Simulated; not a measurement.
# K: a listed cell, distorted in several ways

How do energy, forces, pressure and gap of K change under further strains and shifts, swapped elements, distortions that keep the symmetry, other functionals? Each case is one self-consistent run.

The COD entry's cell or inner coordinates are ideal or old and differ from later refinements, so a difference from it is no clean test against experiment.

Program: an electronic-structure code. Level of theory: DFT PBE, scalar-relativistic, plane waves, PAW. These are calculated values, not measurements.

**1. The structure to begin with**

The structure is orthorhombic, space group Cmmm (No. 65). The conventional cell has a = 7.402 Å, b = 11.048 Å, c = 8.367 Å, α = 90.00°, β = 90.00°, γ = 90.00°. K (site symmetry 2) is surrounded by 6 K at 3.70 to 4.18 Å. K (site symmetry mmm) has 8 K at 3.93 Å as nearest neighbours.

As a file:

```
K
1.0
     3.70100   -5.52400    0.00000
     3.70100    5.52400    0.00000
     0.00000    0.00000    8.36700
K
5
Cartesian
  1.8505 -2.7620 2.0918
  1.8505 2.7620 6.2753
  1.8505 2.7620 2.0918
  1.8505 -2.7620 6.2753
  0.0000 0.0000 0.0000
```

The structure comes from the Crystallography Open Database.

**2. A distortion that keeps the symmetry**

Against the listed cell: strain xx, yy, zz, yz, xz, xy = +0.5, +0.5, +2.0, +0.0, +0.0, +0.0 %; atoms moved by 0.10 Å root mean square, at most 0.11 Å.

input.yaml

```yaml
crystal:
  lattice:
    - [3.72128148, -5.55167524, 0.0]
    - [3.72128148, 5.55167524, 0.0]
    - [0.0, 0.0, 8.53634808]
  atoms:
    - { symbol: K, position: [0.5, 0.0, 0.2633624237] }
    - { symbol: K, position: [0.0, 0.5, 0.7366375763] }
    - { symbol: K, position: [0.0, 0.5, 0.2633624237] }
    - { symbol: K, position: [0.5, 0.0, 0.7366375763] }
    - { symbol: K, position: [0.0, 0.0, 0.0] }
basis:
  ecutwfc: 420
kpoints:
  mp_grid: { grid: [6, 6, 4] }
hamiltonian:
  xc: pbe
scf:
  occupations: { method: gaussian, width: 0.1 }
output:
  forces: true
  stress: true
  eigenvalues: true
```

Output, shortened:

```text
Warning: RAYON_NUM_THREADS=1 ignored (pool sized by the plan → 1); use --threads N
[...]
Pseudopotentials: kind: paw
Pseudopotential: K, paw, valence charge 9, recommended cutoff 420 eV (normal), K.paw
Functional definition: PBE
[...]
Crystal: 5 atoms, lattice volume = 352.711 Å³
Basis set: ecut = 420 eV, 6899 PW (Γ), exchange–correlation on 90×90×120 points (8 copies of the dense FFT grid, shifted against one another)
Bands: 28, of which v1, the nominal top of the filled ones, is band 23 counted from 1 (22 counted from 0)
Symmetry: 8 space group operations
Space group: Cmmm (ITA 65), of the structure as read, at distance tolerance 7.1e-5 Å
k-points: 39 of 144
[...]
SCF iter   1: F=—  HF=-7687.669507 eV  |F-HF|=—  |Δ(HF+E_count)|=         —  Δρ=8.70e-4  dr2=1.26e-2  ethr=1.77e-3  ⟨swp⟩=7.7  Hψ=5315  notcnv=0
[...]
SCF iter   8: F=-7687.669479 eV  HF=-7687.669479 eV  |F-HF|=1.40e-9  |Δ(HF+E_count)|=   2.10e-8  Δρ=2.12e-6  dr2=4.18e-8  ethr=2.22e-10  ⟨swp⟩=9.8  Hψ=5060  notcnv=0
[...]
SCF converged after 8 iterations
Free energy (F): -7687.669479 eV
[...]
E sigma→0 (E₀):  -7687.658743 eV
Entropy (-TS):   -0.021473 eV (-4.295 meV/atom)
Fermi energy:    2.008113 eV
[...]
--- Forces (eV/Å), atoms counted from 1 ---
  atom   1  K      0.00000000     0.00000000     0.08247143
  atom   2  K      0.00000000     0.00000000    -0.08247143
  atom   3  K      0.00000000    -0.00000000     0.08247143
  atom   4  K      0.00000000     0.00000000    -0.08247143
  atom   5  K      0.00000000     0.00000000     0.00000000
[...]
--- Stress (GPa, compression-positive) ---
        2.032215       0.000000       0.000000
        0.000000       0.396221       0.000000
        0.000000       0.000000       0.961288
  P = ⅓ Tr σ = 1.1299 GPa (11.299 kbar)
--- Band table (eV; the first three rows and the last of 39) ---
[...]
```

It took 26 s on 1 thread of an x86-64 CPU, shared host; peak memory 0.67 GiB.

**3. A distortion of lower symmetry**

Against the listed cell: strain xx, yy, zz, yz, xz, xy = -0.6, -1.6, -2.6, +0.1, +0.0, +0.0 %; atoms moved by 0.03 Å root mean square, at most 0.04 Å.

input.yaml

```yaml
crystal:
  lattice:
    - [3.68016337, -5.43765988, -0.00287248]
    - [3.68016337, 5.43765988, 0.00287248]
    - [0.0, 0.00435084, 8.15255379]
  atoms:
    - { symbol: K, position: [0.4951556589, -0.0044891261, 0.252373584] }
    - { symbol: K, position: [0.001191139, 0.5015687999, 0.7495175587] }
    - { symbol: K, position: [0.0044891261, 0.5048443411, 0.252373584] }
    - { symbol: K, position: [0.4984312001, -0.001191139, 0.7495175587] }
    - { symbol: K, position: [0.000732876, -0.000732876, -0.0037822854] }
basis:
  ecutwfc: 420
kpoints:
  mp_grid: { grid: [6, 6, 4] }
hamiltonian:
  xc: pbe
scf:
  occupations: { method: gaussian, width: 0.1 }
output:
  forces: true
  stress: true
  eigenvalues: true
  populations: true
```

Output, shortened:

```text
Warning: RAYON_NUM_THREADS=1 ignored (pool sized by the plan → 1); use --threads N
[...]
[... 3 set-up lines as earlier in the session ...]
[...]
Crystal: 5 atoms, lattice volume = 326.289 Å³
Basis set: ecut = 420 eV, 6373 PW (Γ), exchange–correlation on 90×90×120 points (8 copies of the dense FFT grid, shifted against one another)
Bands: 28, of which v1, the nominal top of the filled ones, is band 23 counted from 1 (22 counted from 0)
Symmetry: 2 space group operations
Space group: Cm (ITA 8), of the structure as read, at distance tolerance 6.9e-5 Å
k-points: 47 of 144 (time reversal used)
[...]
SCF iter   1: F=—  HF=-7687.399089 eV  |F-HF|=—  |Δ(HF+E_count)|=         —  Δρ=9.07e-4  dr2=1.13e-2  ethr=1.77e-3  ⟨swp⟩=7.6  Hψ=6488  notcnv=0
[...]
SCF converged after 8 iterations
Free energy (F): -7687.399060 eV
[...]
E sigma→0 (E₀):  -7687.389534 eV
Entropy (-TS):   -0.019053 eV (-3.811 meV/atom)
Fermi energy:    2.370625 eV
[...]
--- Forces (eV/Å), atoms counted from 1 ---
  atom   1  K      0.09121439    -0.01788821     0.24526556
  atom   2  K     -0.03262199    -0.00731993    -0.25729787
  atom   3  K     -0.09121439    -0.01788821     0.24526556
  atom   4  K      0.03262199    -0.00731993    -0.25729787
  atom   5  K      0.00000000     0.05041629     0.02406543
[...]
--- Stress (GPa, compression-positive) ---
        2.623394      -0.000000       0.000000
       -0.000000       0.924948      -0.019879
        0.000000      -0.019879       1.552712
  P = ⅓ Tr σ = 1.7004 GPa (17.004 kbar)
--- Band table (eV; the first three rows and the last of 47) ---
[...]
--- Löwdin populations: 5 sites ---
  site symbol       q [e]
     0      K      8.9405
     1      K      8.9403
     2      K      8.9405
     3      K      8.9403
     4      K      8.9530
  spilling = 0.006341 (of n_electrons = 45.000000)
```

Run time: 44 s. Hardware: 1 thread of an x86-64 CPU, shared host; peak memory 0.64 GiB.

By site:

```
atom  Löwdin electrons
  K1              8.94
  K2              8.94
  K3              8.94
  K4              8.94
  K5              8.95
```

The Löwdin counts miss 0.29 of the 45 electrons, which the atomic orbitals do not span, so they are no charges.

Sizes of the forces (eV/Å): K1 0.26, K2 0.26, K3 0.26, K4 0.26, K5 0.06.

**4. Substitution of an element, cell strained: K → Na, first probe**

The change: Na takes all sites of K, and lengths are scaled by 0.891 as a first guess of the size; strain xx, yy, zz, yz, xz, xy = -1.3, -1.6, +0.1, +0.0, +0.0, +0.0 %; atoms moved by 0.25 Å root mean square, at most 0.28 Å.

input.yaml

```yaml
crystal:
  lattice:
    - [3.2537053807, -4.8413759723, 0.0]
    - [3.2537053807, 4.8413759723, 0.0]
    - [0.0, 0.0, 7.4561612907]
  atoms:
    - { symbol: Na, position: [0.5, 0.0, 0.2165939408] }
    - { symbol: Na, position: [0.0, 0.5, 0.7834060592] }
    - { symbol: Na, position: [0.0, 0.5, 0.2165939408] }
    - { symbol: Na, position: [0.5, 0.0, 0.7834060592] }
    - { symbol: Na, position: [0.0, 0.0, 0.0] }
basis:
  ecutwfc: 420
kpoints:
  mp_grid: { grid: [4, 4, 4] }
hamiltonian:
  xc: pbe
scf:
  occupations: { method: gaussian, width: 0.1 }
output:
  forces: true
  stress: true
  eigenvalues: true
```

Output, shortened:

```text
[...]
SCF converged after 7 iterations
Free energy (F): -7430.774281 eV
[...]
E sigma→0 (E₀):  -7430.761033 eV
Entropy (-TS):   -0.026496 eV (-5.299 meV/atom)
Fermi energy:    0.864459 eV
[...]
--- Forces (eV/Å), atoms counted from 1 ---
  atom   1  Na    -0.00000000     0.00000000     0.38458418
  atom   2  Na     0.00000000     0.00000000    -0.38458418
  atom   3  Na    -0.00000000    -0.00000000     0.38458418
  atom   4  Na     0.00000000    -0.00000000    -0.38458418
  atom   5  Na     0.00000000     0.00000000     0.00000000
[...]
--- Stress (GPa, compression-positive) ---
        1.631871      -0.000000      -0.000000
       -0.000000       0.421674      -0.000000
       -0.000000      -0.000000       0.216425
  P = ⅓ Tr σ = 0.7567 GPa (7.567 kbar)
--- Band table (eV; the first three rows and the last of 21) ---
[...]
```

It took 8.4 s on 1 thread of an x86-64 CPU, shared host; peak memory 0.5 GiB.

**5. Substitution of an element, cell strained: K → Na**

Changes to input.yaml since step 4:

```diff
@@ -14,3 +14,3 @@
 kpoints:
-  mp_grid: { grid: [4, 4, 4] }
+  mp_grid: { grid: [8, 8, 6] }
 hamiltonian:
```

Output, shortened:

```text
Warning: RAYON_NUM_THREADS=1 ignored (pool sized by the plan → 1); use --threads N
[...]
[... 1 set-up line as earlier in the session ...]
Pseudopotential: Na, paw, valence charge 9, recommended cutoff 420 eV (normal), Na.paw
[... 1 set-up line as earlier in the session ...]
[...]
Crystal: 5 atoms, lattice volume = 234.905 Å³
Basis set: ecut = 420 eV, 4571 PW (Γ), exchange–correlation on 80×80×100 points (8 copies of the dense FFT grid, shifted against one another)
Bands: 28, of which v1, the nominal top of the filled ones, is band 23 counted from 1 (22 counted from 0)
[... 1 set-up line as earlier in the session ...]
Space group: Cmmm (ITA 65), of the structure as read, at distance tolerance 6.2e-5 Å
k-points: 84 of 384
[...]
SCF iter   1: F=—  HF=-7430.837458 eV  |F-HF|=—  |Δ(HF+E_count)|=         —  Δρ=8.28e-4  dr2=1.13e-2  ethr=1.77e-3  ⟨swp⟩=5.7  Hψ=9437  notcnv=0
[...]
SCF iter   6: F=-7430.834999 eV  HF=-7430.834999 eV  |F-HF|=2.12e-8  |Δ(HF+E_count)|=   4.61e-7  Δρ=4.78e-6  dr2=9.55e-8  ethr=2.22e-10  ⟨swp⟩=6.4  Hψ=9982  notcnv=0
[...]
SCF converged after 6 iterations
Free energy (F): -7430.834999 eV
[...]
E sigma→0 (E₀):  -7430.827549 eV
Entropy (-TS):   -0.014901 eV (-2.980 meV/atom)
Fermi energy:    0.833055 eV
[...]
--- Forces (eV/Å), atoms counted from 1 ---
  atom   1  Na    -0.00000000     0.00000000     0.36608359
  atom   2  Na     0.00000000     0.00000000    -0.36608359
  atom   3  Na    -0.00000000    -0.00000000     0.36608359
  atom   4  Na     0.00000000    -0.00000000    -0.36608359
  atom   5  Na     0.00000000    -0.00000000     0.00000000
[...]
--- Stress (GPa, compression-positive) ---
        1.491904      -0.000000      -0.000000
       -0.000000       0.351283      -0.000000
       -0.000000      -0.000000       0.299530
  P = ⅓ Tr σ = 0.7142 GPa (7.142 kbar)
--- Band table (eV; the first three rows and the last of 84) ---
[...]
```

Wall time 25 s (1 thread of an x86-64 CPU, shared host); peak memory 0.7 GiB.

**6. Functional and cell changed: PBEsol**

The change: strain xx, yy, zz, yz, xz, xy = -0.7, -1.8, +0.1, +0.0, +0.0, +0.0 %; atoms moved by 0.25 Å root mean square, at most 0.28 Å.

input.yaml

```yaml
crystal:
  lattice:
    - [3.67350157, -5.42285556, 0.0]
    - [3.67350157, 5.42285556, 0.0]
    - [0.0, 0.0, 8.37386094]
  atoms:
    - { symbol: K, position: [0.5, 0.0, 0.2834060592] }
    - { symbol: K, position: [0.0, 0.5, 0.7165939408] }
    - { symbol: K, position: [0.0, 0.5, 0.2834060592] }
    - { symbol: K, position: [0.5, 0.0, 0.7165939408] }
    - { symbol: K, position: [0.0, 0.0, 0.0] }
basis:
  ecutwfc: 420
kpoints:
  mp_grid: { grid: [6, 6, 4] }
hamiltonian:
  xc: pbesol
scf:
  occupations: { method: gaussian, width: 0.1 }
output:
  forces: true
  stress: true
  eigenvalues: true
```

Output, shortened:

```text
Warning: RAYON_NUM_THREADS=1 ignored (pool sized by the plan → 1); use --threads N
[...]
[... 2 set-up lines as earlier in the session ...]
Functional definition: PBEsol
[...]
Crystal: 5 atoms, lattice volume = 333.629 Å³
Basis set: ecut = 420 eV, 6501 PW (Γ), exchange–correlation on 90×90×120 points (8 copies of the dense FFT grid, shifted against one another)
Bands: 28, of which v1, the nominal top of the filled ones, is band 23 counted from 1 (22 counted from 0)
[... 1 set-up line as earlier in the session ...]
Space group: Cmmm (ITA 65), of the structure as read, at distance tolerance 6.9e-5 Å
k-points: 39 of 144
[...]
SCF iter   1: F=—  HF=-7578.813016 eV  |F-HF|=—  |Δ(HF+E_count)|=         —  Δρ=1.48e-3  dr2=1.10e-2  ethr=1.77e-3  ⟨swp⟩=7.8  Hψ=5144  notcnv=0
[...]
SCF iter   7: F=-7578.811503 eV  HF=-7578.811503 eV  |F-HF|=1.49e-8  |Δ(HF+E_count)|=   2.56e-7  Δρ=3.04e-6  dr2=7.25e-8  ethr=2.22e-10  ⟨swp⟩=8.3  Hψ=5284  notcnv=0
[...]
SCF converged after 7 iterations
Free energy (F): -7578.811503 eV
[...]
E sigma→0 (E₀):  -7578.801636 eV
Entropy (-TS):   -0.019734 eV (-3.947 meV/atom)
Fermi energy:    2.200635 eV
[...]
--- Forces (eV/Å), atoms counted from 1 ---
  atom   1  K     -0.00000000     0.00000000    -0.15513002
  atom   2  K     -0.00000000     0.00000000     0.15513002
  atom   3  K      0.00000000     0.00000000    -0.15513002
  atom   4  K      0.00000000     0.00000000     0.15513002
  atom   5  K     -0.00000000     0.00000000    -0.00000000
[...]
--- Stress (GPa, compression-positive) ---
        2.099685      -0.000000       0.000000
       -0.000000       0.088786      -0.000000
        0.000000      -0.000000       1.372577
  P = ⅓ Tr σ = 1.1870 GPa (11.870 kbar)
--- Band table (eV; the first three rows and the last of 39) ---
[...]
```

It took 24 s on 1 thread of an x86-64 CPU, shared host; peak memory 0.65 GiB.

**7. One element swapped, cell strained: K → Na, first probe**

What differs from the listed cell: Na takes all sites of K, and lengths are scaled by 0.891 as a first guess of the size; strain xx, yy, zz, yz, xz, xy = -2.4, -2.4, -2.4, +0.0, +0.0, +0.0 %.

input.yaml

```yaml
crystal:
  lattice:
    - [3.2161939407, -4.8003932258, 0.0]
    - [3.2161939407, 4.8003932258, 0.0]
    - [0.0, 0.0, 7.2709793845]
  atoms:
    - { symbol: Na, position: [0.5, 0.0, 0.25] }
    - { symbol: Na, position: [0.0, 0.5, 0.75] }
    - { symbol: Na, position: [0.0, 0.5, 0.25] }
    - { symbol: Na, position: [0.5, 0.0, 0.75] }
    - { symbol: Na, position: [0.0, 0.0, 0.0] }
basis:
  ecutwfc: 420
kpoints:
  mp_grid: { grid: [4, 4, 4] }
hamiltonian:
  xc: pbe
scf:
  occupations: { method: gaussian, width: 0.1 }
output:
  forces: true
  stress: true
  eigenvalues: true
```

Output, shortened:

```text
[...]
SCF converged after 6 iterations
Free energy (F): -7431.001952 eV
[...]
E sigma→0 (E₀):  -7430.993542 eV
Entropy (-TS):   -0.016822 eV (-3.364 meV/atom)
Fermi energy:    1.048103 eV
[...]
--- Forces (eV/Å), atoms counted from 1 ---
  atom   1  Na     0.00000000     0.00000000     0.13332806
  atom   2  Na     0.00000000     0.00000000    -0.13332806
  atom   3  Na     0.00000000     0.00000000     0.13332806
  atom   4  Na     0.00000000     0.00000000    -0.13332806
  atom   5  Na    -0.00000000     0.00000000     0.00000000
[...]
--- Stress (GPa, compression-positive) ---
        1.575477       0.000000       0.000000
        0.000000      -0.003441       0.000000
        0.000000       0.000000      -0.015106
  P = ⅓ Tr σ = 0.5190 GPa (5.190 kbar)
--- Band table (eV; the first three rows and the last of 21) ---
[...]
```

It took 6.2 s on 1 thread of an x86-64 CPU, shared host; peak memory 0.49 GiB.

**8. One element swapped, cell strained: K → Na**

Changes to input.yaml since step 7:

```diff
@@ -14,3 +14,3 @@
 kpoints:
-  mp_grid: { grid: [4, 4, 4] }
+  mp_grid: { grid: [8, 8, 6] }
 hamiltonian:
@@ -23 +23,2 @@
   eigenvalues: true
+  populations: true
```

Output, shortened:

```text
Warning: RAYON_NUM_THREADS=1 ignored (pool sized by the plan → 1); use --threads N
[...]
[... 3 set-up lines as earlier in the session ...]
[...]
Crystal: 5 atoms, lattice volume = 224.513 Å³
Basis set: ecut = 420 eV, 4395 PW (Γ), exchange–correlation on 80×80×100 points (8 copies of the dense FFT grid, shifted against one another)
Bands: 28, of which v1, the nominal top of the filled ones, is band 23 counted from 1 (22 counted from 0)
[... 1 set-up line as earlier in the session ...]
Space group: Cmmm (ITA 65), of the structure as read, at distance tolerance 6.1e-5 Å
k-points: 84 of 384
[...]
SCF iter   1: F=—  HF=-7431.050696 eV  |F-HF|=—  |Δ(HF+E_count)|=         —  Δρ=6.80e-4  dr2=3.19e-3  ethr=1.77e-3  ⟨swp⟩=5.7  Hψ=9246  notcnv=0
[...]
SCF iter   6: F=-7431.049216 eV  HF=-7431.049216 eV  |F-HF|=7.60e-9  |Δ(HF+E_count)|=   1.97e-7  Δρ=2.51e-6  dr2=2.69e-8  ethr=2.22e-10  ⟨swp⟩=5.5  Hψ=10059  notcnv=0
[...]
SCF converged after 6 iterations
Free energy (F): -7431.049216 eV
[...]
E sigma→0 (E₀):  -7431.041967 eV
Entropy (-TS):   -0.014498 eV (-2.900 meV/atom)
Fermi energy:    1.006442 eV
[...]
--- Forces (eV/Å), atoms counted from 1 ---
  atom   1  Na     0.00000000     0.00000000     0.12673465
  atom   2  Na     0.00000000     0.00000000    -0.12673465
  atom   3  Na     0.00000000     0.00000000     0.12673465
  atom   4  Na     0.00000000     0.00000000    -0.12673465
  atom   5  Na     0.00000000     0.00000000     0.00000000
[...]
--- Stress (GPa, compression-positive) ---
        1.546704       0.000000       0.000000
        0.000000      -0.023322       0.000000
        0.000000       0.000000      -0.127986
  P = ⅓ Tr σ = 0.4651 GPa (4.651 kbar)
--- Band table (eV; the first three rows and the last of 84) ---
[...]
--- Löwdin populations: 5 sites ---
  site symbol       q [e]
     0     Na      8.9518
     1     Na      8.9518
     2     Na      8.9518
     3     Na      8.9518
     4     Na      8.9967
  spilling = 0.004355 (of n_electrons = 45.000000)
```

Wall time 30 s (1 thread of an x86-64 CPU, shared host); peak memory 0.67 GiB.

Per atom:

```
atom  Löwdin electrons
 Na1              8.95
 Na2              8.95
 Na3              8.95
 Na4              8.95
 Na5              9.00
```

The Löwdin counts miss 0.20 of the 45 electrons, which the atomic orbitals do not span, so they are no charges.

**9. A change within a subgroup**

Against the listed cell: strain xx, yy, zz, yz, xz, xy = +1.4, -4.6, -4.5, +0.0, +0.0, +0.0 %; atoms moved by 0.06 Å root mean square, at most 0.07 Å.

input.yaml

```yaml
crystal:
  lattice:
    - [3.75447945, -5.26901216, 0.0]
    - [3.75447945, 5.26901216, 0.0]
    - [0.0, 0.0, 7.99107069]
  atoms:
    - { symbol: K, position: [0.5, 0.0, 0.2582147891] }
    - { symbol: K, position: [0.0, 0.5, 0.7422077395] }
    - { symbol: K, position: [0.0, 0.5, 0.2582147891] }
    - { symbol: K, position: [0.5, 0.0, 0.7422077395] }
    - { symbol: K, position: [0.0, 0.0, -0.0008450572] }
basis:
  ecutwfc: 420
kpoints:
  mp_grid: { grid: [6, 6, 4] }
hamiltonian:
  xc: pbe
scf:
  occupations: { method: gaussian, width: 0.1 }
output:
  forces: true
  stress: true
  eigenvalues: true
```

Output, shortened:

```text
Warning: RAYON_NUM_THREADS=1 ignored (pool sized by the plan → 1); use --threads N
[...]
[... 3 set-up lines as earlier in the session ...]
[...]
Crystal: 5 atoms, lattice volume = 316.165 Å³
Basis set: ecut = 420 eV, 6195 PW (Γ), exchange–correlation on 90×90×108 points (8 copies of the dense FFT grid, shifted against one another)
Bands: 28, of which v1, the nominal top of the filled ones, is band 23 counted from 1 (22 counted from 0)
Symmetry: 4 space group operations
Space group: Cmm2 (ITA 35), of the structure as read, at distance tolerance 6.8e-5 Å
k-points: 39 of 144 (time reversal used)
[...]
SCF iter   1: F=—  HF=-7687.424414 eV  |F-HF|=—  |Δ(HF+E_count)|=         —  Δρ=8.86e-4  dr2=1.00e-2  ethr=1.77e-3  ⟨swp⟩=7.7  Hψ=5380  notcnv=0
[...]
SCF iter   8: F=-7687.424613 eV  HF=-7687.424613 eV  |F-HF|=1.67e-9  |Δ(HF+E_count)|=   2.49e-8  Δρ=1.64e-6  dr2=1.87e-8  ethr=2.22e-10  ⟨swp⟩=8.9  Hψ=4468  notcnv=0
[...]
SCF converged after 8 iterations
Free energy (F): -7687.424613 eV
[...]
E sigma→0 (E₀):  -7687.415206 eV
Entropy (-TS):   -0.018816 eV (-3.763 meV/atom)
Fermi energy:    2.521867 eV
[...]
--- Forces (eV/Å), atoms counted from 1 ---
  atom   1  K      0.00000000     0.00000000     0.18990333
  atom   2  K     -0.00000000     0.00000000    -0.19281038
  atom   3  K      0.00000000     0.00000000     0.18990333
  atom   4  K     -0.00000000     0.00000000    -0.19281038
  atom   5  K      0.00000000     0.00000000     0.00581460
[...]
--- Stress (GPa, compression-positive) ---
        2.536233      -0.000000       0.000000
       -0.000000       0.988904      -0.000000
        0.000000      -0.000000       1.898920
  P = ⅓ Tr σ = 1.8080 GPa (18.080 kbar)
--- Band table (eV; the first three rows and the last of 39) ---
[...]
```

It took 26 s on 1 thread of an x86-64 CPU, shared host; peak memory 0.6 GiB.

Sizes of the forces (eV/Å): K1 0.19, K2 0.19, K3 0.19, K4 0.19, K5 0.01.

**10. Results**

| step | case | energy (meV/atom) | pressure (GPa) | largest force (eV/Å) | gap on the mesh (eV) |
| --- | --- | --- | --- | --- | --- |
|  | listed cell, run earlier | 0 | 1.4 | 0.24 | 0.00 |
| 2 | a distortion that keeps the symmetry | -29.6 | 1.1 | 0.08 | 0.00 |
| 3 | a distortion of lower symmetry | +24.3 | 1.7 | 0.26 | 0.00 |
| 5 | substitution of an element, cell strained: K → Na | n/a | 0.7 | 0.37 | 0.00 |
| 6 | functional and cell changed: PBEsol | n/a | 1.2 | 0.16 | 0.00 |
| 8 | one element swapped, cell strained: K → Na | n/a | 0.5 | 0.13 | 0.00 |
| 9 | a change within a subgroup | +19.1 | 1.8 | 0.19 | 0.00 |

Energies are counted from the listed cell, with the smearing taken to zero. Other atoms or functionals have another zero of energy (n/a). A gap of 0.00 means none on the mesh at this level.

In words: At the listed geometry the pressure is 1.4 GPa and the largest force 0.24 eV/Å: not this functional's equilibrium. Step 2 lies 29.6 meV/atom under the listed cell, so the listed cell is not the lowest arrangement at this level. The costliest is step 3, at 24 meV/atom. Among the distorted cells of the listed formula and level the largest force, 0.26 eV/Å, comes in step 3, shared by 4 atoms. The distorted cells of the listed formula and level show no gap on the mesh.

Hardware for the timed runs behind this: one thread of Arm Neoverse V1 (where recorded). Some machines were shared with other jobs. The program was a development build.
